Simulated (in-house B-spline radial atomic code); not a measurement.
# Bi⁹⁺: ionisation energy by several methods

How far do functionals differ on the ionisation energy of Bi⁹⁺? Each run solves Bi⁹⁺ and then the next ion ([Xe] 4f14 5d5).

The numbers are computed with in-house B-spline radial atomic code version 1 (non-relativistic, several functionals, spin-polarised, exact exchange averaged over the configuration; spherical all-electron atom at the radial basis limit), except any that are marked as measured or tabulated.

### Step 1. The system

* element: bismuth (Z = 83)
* charge: +9
* electrons: 74
* configuration: [Xe] 4f14 5d6
* nucleus: point

The outer shells:

[Xe] 4f14 5d6
```
[Xe] core
4f [↑↓][↑↓][↑↓][↑↓][↑↓][↑↓][↑↓]
5d [↑↓][↑ ][↑ ][↑ ][↑ ]
```

Where spins are not typed, each open shell is filled with up spins first.

### Step 2. HSE06, a range-separated hybrid

Settings, as recorded:

```ini
Z = 83
electrons = 74.0
configuration = [Xe] 4f14 5d6
hamiltonian = nr
method = hse06
spin_polarised = True
exact_exchange = averaged over the configuration
```

Started as:

```console
$ python run_scf.py task.json out
```

One command runs all members of the session, one after another, from task.json.

The program writes no log. Results of the run, from its result record (rounded, main fields):

```text
{
  "status": "converged",
  "scf [iteration, energy, orbital gradient]": [
    [1, -20059.8817065, 1.11],
    [2, -20069.0691356, 0.696],
    [3, -20076.672646, 0.0994],
    [4, -20076.8148912, 0.0316],
    [5, -20076.8250206, 0.00891],
    [6, -20076.8258513, 0.00275],
    [7, -20076.8259411, 0.000134],
    [8, -20076.8259413, 1.32e-05],
    [9, -20076.8259413, 6.45e-07]
  ],
  "energy [hartree]": {"total": -20076.8259413, "kinetic": 20072.5306447, "nuclear": -47382.5990568, "coulomb": 7598.10680162, "exact_exchange": -89.1856664856, "xc": -275.678664295},
  "orbitals [hartree, bohr; first row names the columns]": [
    ["name", "occ", "eps", "<r>", "<r^2>", "<1/r>", "r_max", "density_at_nucleus", "spin_orbit_zeta"],
    ["1s up", 1.0, -2988.3737, 0.018233, 0.00044415, 82.449, 0.012102, 179660.0, "-"],
    ["1s down", 1.0, -2988.3734, 0.018233, 0.00044415, 82.449, 0.012102, 179660.0, "-"],
    ["2s up", 1.0, -510.81696, 0.076623, 0.0068787, 19.459, 0.065668, 19981.0, "-"],
    ["2s down", 1.0, -510.78737, 0.076623, 0.0068786, 19.459, 0.065667, 19982.0, "-"],
    ["2p up", 3.0, -492.15737, 0.064723, 0.0050695, 19.489, 0.050915, "-", 43.832],
    ["2p down", 3.0, -492.13231, 0.064722, 0.0050693, 19.49, 0.050914, "-", 43.835],
    ["3s up", 1.0, -127.00834, 0.19243, 0.042176, 7.5845, 0.17873, 4525.8, "-"],
    ["3s down", 1.0, -126.99562, 0.19241, 0.042167, 7.5853, 0.17873, 4526.7, "-"],
    ["3p up", 3.0, -118.10901, 0.1831, 0.038734, 7.5386, 0.16793, "-", 9.6514],
    ["3p down", 3.0, -118.09643, 0.18308, 0.038726, 7.5391, 0.16793, "-", 9.6524],
    ["3d up", 5.0, -101.57431, 0.15951, 0.02967, 7.4729, 0.13164, "-", 1.5706],
    ["3d down", 5.0, -101.55215, 0.15952, 0.029673, 7.4724, 0.13166, "-", 1.5703],
    ["4s up", 1.0, -32.84986, 0.41892, 0.19748, 3.356, 0.39559, 1151.2, "-"],
    ["4s down", 1.0, -32.827808, 0.41889, 0.1974, 3.3552, 0.39567, 1150.2, "-"],
    ["4p up", 3.0, -28.90665, 0.42123, 0.2011, 3.271, 0.39389, "-", 2.3429],
    ["4p down", 3.0, -28.881697, 0.42117, 0.20098, 3.2703, 0.394, "-", 2.3407],
    ["4d up", 5.0, -21.634944, 0.42426, 0.20716, 3.099, 0.38442, "-", 0.33888],
    ["4d down", 5.0, -21.599308, 0.42428, 0.2071, 3.0978, 0.38465, "-", 0.33842],
    ["5s up", 1.0, -9.7641121, 0.90395, 0.90984, 1.4738, 0.84946, 255.01, "-"],
    ["5s down", 1.0, -9.5682405, 0.9014, 0.90551, 1.481, 0.8461, 258.45, "-"],
    ["5p up", 3.0, -8.3513821, 0.95268, 1.014, 1.3862, 0.88625, "-", 0.47853],
    ["5p down", 3.0, -8.1310426, 0.95126, 1.0122, 1.3909, 0.8829, "-", 0.4836],
    ["4f up", 7.0, -11.73406, 0.42976, 0.21893, 2.7984, 0.33754, "-", 0.060924],
    ["4f down", 7.0, -11.703029, 0.42866, 0.21749, 2.8025, 0.33755, "-", 0.061098],
    ["5d up", 5.0, -5.9350209, 1.0836, 1.3224, 1.1969, 0.98283, "-", 0.055754],
    ["5d down", 1.0, -5.7698216, 1.0878, 1.335, 1.1947, 0.98178, "-", 0.055772]
  ],
  "sum_r [bohr^k]": {"-1": 570.8747, "1": 31.29631, "2": 23.22672},
  "density_at_nucleus [bohr^-3]": 411143.1,
  "spin_density_at_nucleus [bohr^-3]": -4.1258,
  "mass_velocity [hartree]": -4048.039,
  "darwin [hartree]": 2854.444,
  "radius_at_0.001 [bohr]": 2.434,
  "radius_enclosing_fraction [bohr]": {"0.5": 0.3281, "0.9": 0.9721, "0.99": 1.599},
  "slater [hartree]": {
    "F0(5p up,5p up)": 0.94233,
    "F2(5p up,5p up)": 0.51452,
    "F0(5p up,5p down)": 0.94303,
    "F2(5p up,5p down)": 0.51427,
    "F0(5p up,5d up)": 0.87917,
    "F2(5p up,5d up)": 0.46936,
    "G1(5p up,5d up)": 0.59091,
    "G3(5p up,5d up)": 0.3742,
    "F0(5p up,5d down)": 0.87737,
    "F2(5p up,5d down)": 0.46739,
    "F0(5p down,5p down)": 0.94374,
    "F2(5p down,5p down)": 0.51403,
    "F0(5p down,5d up)": 0.87966,
    "F2(5p down,5d up)": 0.4688,
    "F0(5p down,5d down)": 0.87786,
    "F2(5p down,5d down)": 0.46684,
    "G1(5p down,5d down)": 0.58778,
    "G3(5p down,5d down)": 0.3715,
    "F0(5d up,5d up)": 0.8291,
    "F2(5d up,5d up)": 0.44647,
    "F4(5d up,5d up)": 0.30481,
    "F0(5d up,5d down)": 0.82753,
    "F2(5d up,5d down)": 0.44484,
    "F4(5d up,5d down)": 0.30342,
    "F0(5d down,5d down)": 0.82597,
    "F2(5d down,5d down)": 0.44323,
    "F4(5d down,5d down)": 0.30205
  },
  "ionisation_energy [hartree]": 6.04252989
}
```

Wall time 1 s (1 thread, shared host).

The run also solves the next ion with the same method; the record keeps the difference, ionisation_energy. radius_at_0.001 is where the density falls to 0.001 electrons per bohr³.

Radial density 4πr²n(r) and radial functions P(r) = rR(r):

```
r (bohr)      4πr²n  5p down  5d down
 0.00153      9.382   0.0029   0.0000
 0.00232      18.92   0.0065   0.0001
 0.00349      35.28   0.0141   0.0002
 0.00527      59.98   0.0298   0.0008
 0.00795      88.17   0.0605   0.0026
  0.0120      106.1   0.1157   0.0080
  0.0181      102.9   0.2008   0.0234
  0.0273      100.9   0.2972   0.0626
  0.0412      133.2   0.3270   0.1478
  0.0622      148.9   0.1520   0.2875
  0.0939      125.5  -0.2497   0.4037
   0.142      143.1  -0.4628   0.2739
   0.214      98.42   0.0599  -0.2236
   0.323      96.43   0.6851  -0.5960
   0.487      67.22   0.0625  -0.1066
   0.734      26.24  -1.0784   0.8428
    1.11      15.94  -1.0354   1.0717
    1.67      2.372  -0.3294   0.5204
    2.52    0.04890  -0.0297   0.0890
    3.81  5.655e-05  -0.0004   0.0033
```

Clear maxima of the radial density (full grid of the record): 0.015, 0.051, 0.14, 0.32 bohr.

### Step 3. B97-1, a global hybrid

The settings differ from step 2 so:

```diff
@@ -4,3 +4,3 @@
 hamiltonian = nr
-method = hse06
+method = b97_1
 spin_polarised = True
```

Results of the run:

```text
{
  "status": "converged",
  "iterations": 9,
  "energy [hartree]": {"total": -20077.3552382, "kinetic": 20072.6163029, "nuclear": -47383.2850312, "coulomb": 7598.70883271, "exact_exchange": -75.8641528048, "xc": -289.531189764},
  "orbitals [hartree, bohr; first row names the columns]": [
    ["name", "occ", "eps", "<r>"],
    ["1s up", 1.0, -2987.3479, 0.018234],
    ["1s down", 1.0, -2987.3474, 0.018234],
    ["2s up", 1.0, -510.46188, 0.076629],
    ["2s down", 1.0, -510.43391, 0.076628],
    ["2p up", 3.0, -491.86087, 0.064723],
    ["2p down", 3.0, -491.83702, 0.064722],
    ["3s up", 1.0, -126.8418, 0.19249],
    ["3s down", 1.0, -126.82758, 0.19248],
    ["3p up", 3.0, -117.96686, 0.18313],
    ["3p down", 3.0, -117.95298, 0.18312],
    ["3d up", 5.0, -101.46925, 0.15951],
    ["3d down", 5.0, -101.44743, 0.15952],
    ["4s up", 1.0, -32.731427, 0.41926],
    ["4s down", 1.0, -32.709775, 0.41918],
    ["4p up", 3.0, -28.806811, 0.42152],
    ["4p down", 3.0, -28.782448, 0.42141],
    ["4d up", 5.0, -21.567783, 0.42444],
    ["4d down", 5.0, -21.533736, 0.42437],
    ["5s up", 1.0, -9.7362515, 0.90318],
    ["5s down", 1.0, -9.5563373, 0.90146],
    ["5p up", 3.0, -8.3305476, 0.95178],
    ["5p down", 3.0, -8.1310413, 0.95147],
    ["4f up", 7.0, -11.70784, 0.42978],
    ["4f down", 7.0, -11.676591, 0.42868],
    ["5d up", 5.0, -5.9276846, 1.0821],
    ["5d down", 1.0, -5.7791772, 1.0889]
  ],
  "sum_r [bohr^k]": {"-1": 570.883, "1": 31.29107, "2": 23.21433},
  "ionisation_energy [hartree]": 6.0541007
}
```

It took 0.34 s on 1 thread, shared host.

### Step 4. LC-ωPBE, a range-separated hybrid

The settings differ from step 3 so:

```diff
@@ -4,3 +4,3 @@
 hamiltonian = nr
-method = b97_1
+method = lc_wpbe
 spin_polarised = True
```

Results of the run:

```text
{
  "status": "converged",
  "iterations": 9,
  "energy [hartree]": {"total": -20076.4624767, "kinetic": 20071.9430043, "nuclear": -47381.3361464, "coulomb": 7597.28675253, "exact_exchange": -16.285815051, "xc": -348.070272088},
  "orbitals [hartree, bohr; first row names the columns]": [
    ["name", "occ", "eps", "<r>"],
    ["1s up", 1.0, -2982.9585, 0.018233],
    ["1s down", 1.0, -2982.9586, 0.018233],
    ["2s up", 1.0, -508.63326, 0.076633],
    ["2s down", 1.0, -508.60914, 0.076632],
    ["2p up", 3.0, -490.21725, 0.064714],
    ["2p down", 3.0, -490.19915, 0.064713],
    ["3s up", 1.0, -126.04886, 0.19252],
    ["3s down", 1.0, -126.03931, 0.1925],
    ["3p up", 3.0, -117.27141, 0.18312],
    ["3p down", 3.0, -117.26177, 0.18311],
    ["3d up", 5.0, -100.91207, 0.15948],
    ["3d down", 5.0, -100.89588, 0.15948],
    ["4s up", 1.0, -32.457023, 0.41939],
    ["4s down", 1.0, -32.441624, 0.41936],
    ["4p up", 3.0, -28.581187, 0.42163],
    ["4p down", 3.0, -28.564132, 0.42156],
    ["4d up", 5.0, -21.423019, 0.42463],
    ["4d down", 5.0, -21.401541, 0.42448],
    ["5s up", 1.0, -9.7643093, 0.90352],
    ["5s down", 1.0, -9.6192006, 0.90119],
    ["5p up", 3.0, -8.3936855, 0.9528],
    ["5p down", 3.0, -8.2260778, 0.95035],
    ["4f up", 7.0, -11.691341, 0.43011],
    ["4f down", 7.0, -11.664953, 0.4291],
    ["5d up", 5.0, -6.0405502, 1.083],
    ["5d down", 1.0, -5.8895396, 1.0864]
  ],
  "sum_r [bohr^k]": {"-1": 570.8595, "1": 31.30051, "2": 23.23256},
  "ionisation_energy [hartree]": 6.04516286
}
```

Wall time 1.1 s (1 thread, shared host).

### Step 5. B3LYP, a global hybrid

The settings differ from step 4 so:

```diff
@@ -4,3 +4,3 @@
 hamiltonian = nr
-method = lc_wpbe
+method = b3lyp
 spin_polarised = True
```

Results of the run:

```text
{
  "status": "converged",
  "iterations": 9,
  "energy [hartree]": {"total": -20077.7429785, "kinetic": 20073.3057105, "nuclear": -47383.3212332, "coulomb": 7598.04761995, "exact_exchange": -72.2495075558, "xc": -293.525568192},
  "orbitals [hartree, bohr; first row names the columns]": [
    ["name", "occ", "eps", "<r>"],
    ["1s up", 1.0, -2987.3056, 0.018234],
    ["1s down", 1.0, -2987.3052, 0.018234],
    ["2s up", 1.0, -510.37584, 0.076628],
    ["2s down", 1.0, -510.34777, 0.076627],
    ["2p up", 3.0, -491.82362, 0.064717],
    ["2p down", 3.0, -491.7998, 0.064716],
    ["3s up", 1.0, -126.78666, 0.19248],
    ["3s down", 1.0, -126.77393, 0.19246],
    ["3p up", 3.0, -117.92686, 0.18311],
    ["3p down", 3.0, -117.91431, 0.18309],
    ["3d up", 5.0, -101.43013, 0.1595],
    ["3d down", 5.0, -101.40924, 0.1595],
    ["4s up", 1.0, -32.721341, 0.41919],
    ["4s down", 1.0, -32.698549, 0.41914],
    ["4p up", 3.0, -28.799309, 0.42145],
    ["4p down", 3.0, -28.773977, 0.42137],
    ["4d up", 5.0, -21.557603, 0.42443],
    ["4d down", 5.0, -21.523163, 0.42439],
    ["5s up", 1.0, -9.7258726, 0.90314],
    ["5s down", 1.0, -9.5499454, 0.90098],
    ["5p up", 3.0, -8.3218154, 0.95211],
    ["5p down", 3.0, -8.1260552, 0.95097],
    ["4f up", 7.0, -11.696593, 0.42987],
    ["4f down", 7.0, -11.66543, 0.42883],
    ["5d up", 5.0, -5.9237169, 1.0845],
    ["5d down", 1.0, -5.7727649, 1.089]
  ],
  "sum_r [bohr^k]": {"-1": 570.8834, "1": 31.30329, "2": 23.24843},
  "ionisation_energy [hartree]": 6.05231474
}
```

Wall time 0.33 s (1 thread, shared host).

### Step 6. TPSSh, a global hybrid

The settings differ from step 5 so:

```diff
@@ -4,3 +4,3 @@
 hamiltonian = nr
-method = b3lyp
+method = tpssh
 spin_polarised = True
```

Results of the run:

```text
{
  "status": "converged",
  "iterations": 8,
  "energy [hartree]": {"total": -20076.7660151, "kinetic": 20072.4710976, "nuclear": -47381.7498456, "coulomb": 7597.34085169, "exact_exchange": -36.1241122015, "xc": -328.704006574},
  "orbitals [hartree, bohr; first row names the columns]": [
    ["name", "occ", "eps", "<r>"],
    ["1s up", 1.0, -2986.5725, 0.018229],
    ["1s down", 1.0, -2986.5727, 0.018229],
    ["2s up", 1.0, -509.59723, 0.076615],
    ["2s down", 1.0, -509.57203, 0.076614],
    ["2p up", 3.0, -490.97564, 0.064717],
    ["2p down", 3.0, -490.95584, 0.064715],
    ["3s up", 1.0, -126.39909, 0.19241],
    ["3s down", 1.0, -126.39067, 0.1924],
    ["3p up", 3.0, -117.53267, 0.18309],
    ["3p down", 3.0, -117.52335, 0.18307],
    ["3d up", 5.0, -101.06595, 0.15951],
    ["3d down", 5.0, -101.04724, 0.15951],
    ["4s up", 1.0, -32.557118, 0.41902],
    ["4s down", 1.0, -32.541738, 0.41905],
    ["4p up", 3.0, -28.631176, 0.42139],
    ["4p down", 3.0, -28.613024, 0.42138],
    ["4d up", 5.0, -21.399584, 0.42451],
    ["4d down", 5.0, -21.373052, 0.42446],
    ["5s up", 1.0, -9.6599746, 0.90404],
    ["5s down", 1.0, -9.4912644, 0.90125],
    ["5p up", 3.0, -8.2664905, 0.95259],
    ["5p down", 3.0, -8.0836184, 0.95081],
    ["4f up", 7.0, -11.581178, 0.43005],
    ["4f down", 7.0, -11.551748, 0.42903],
    ["5d up", 5.0, -5.8901677, 1.0828],
    ["5d down", 1.0, -5.7279762, 1.0866]
  ],
  "sum_r [bohr^k]": {"-1": 570.8645, "1": 31.29714, "2": 23.22102},
  "ionisation_energy [hartree]": 6.04312781
}
```

Wall time 0.56 s (1 thread, shared host).

Meta-GGA runs start from a PBE run whose iterations are not counted.

### Step 7. Results

| method | rung | total energy (hartree) | ΔSCF (eV) | −ε highest (eV) | ΔSCF less tabulated (eV) |
| --- | --- | --- | --- | --- | --- |
| B97-1 | global hybrid | -20077.3552 | 164.74 | 157.26 (5d down) | +3.64 |
| B3LYP | global hybrid | -20077.7430 | 164.69 | 157.08 (5d down) | +3.59 |
| TPSSh | global hybrid | -20076.7660 | 164.44 | 155.87 (5d down) | +3.34 |
| HSE06 | range-separated hybrid | -20076.8259 | 164.43 | 157.00 (5d down) | +3.33 |
| LC-ωPBE | range-separated hybrid | -20076.4625 | 164.50 | 160.26 (5d down) | +3.40 |

What this shows: Tables give 161.1 ± 2.2 eV (tabulated theoretical; NIST Atomic Spectra Database) for the ionisation energy. HSE06 misses by +3.33 eV, the least, and B97-1 by +3.64 eV (2.3 %), the most. All methods miss on the same side by much the same amount, which points to something that they share. These runs lack relativity altogether, which can outweigh the gaps between the methods, so the nearest may be so by luck. These runs leave out relativity, which matters at this nuclear charge. Open shells are averaged (over orientations, and over spins where the run is restricted), while tables refer to the lowest levels.

What each method cost (CPU seconds, one thread, shared host; runs marked * also made radial tables):

| method | CPU time | miss (eV) |
| --- | --- | --- |
| B3LYP | 0.33 s | +3.59 |
| B97-1* | 0.34 s | +3.64 |
| TPSSh | 0.56 s | +3.34 |
| HSE06* | 1 s | +3.33 |
| LC-ωPBE* | 1.1 s | +3.40 |
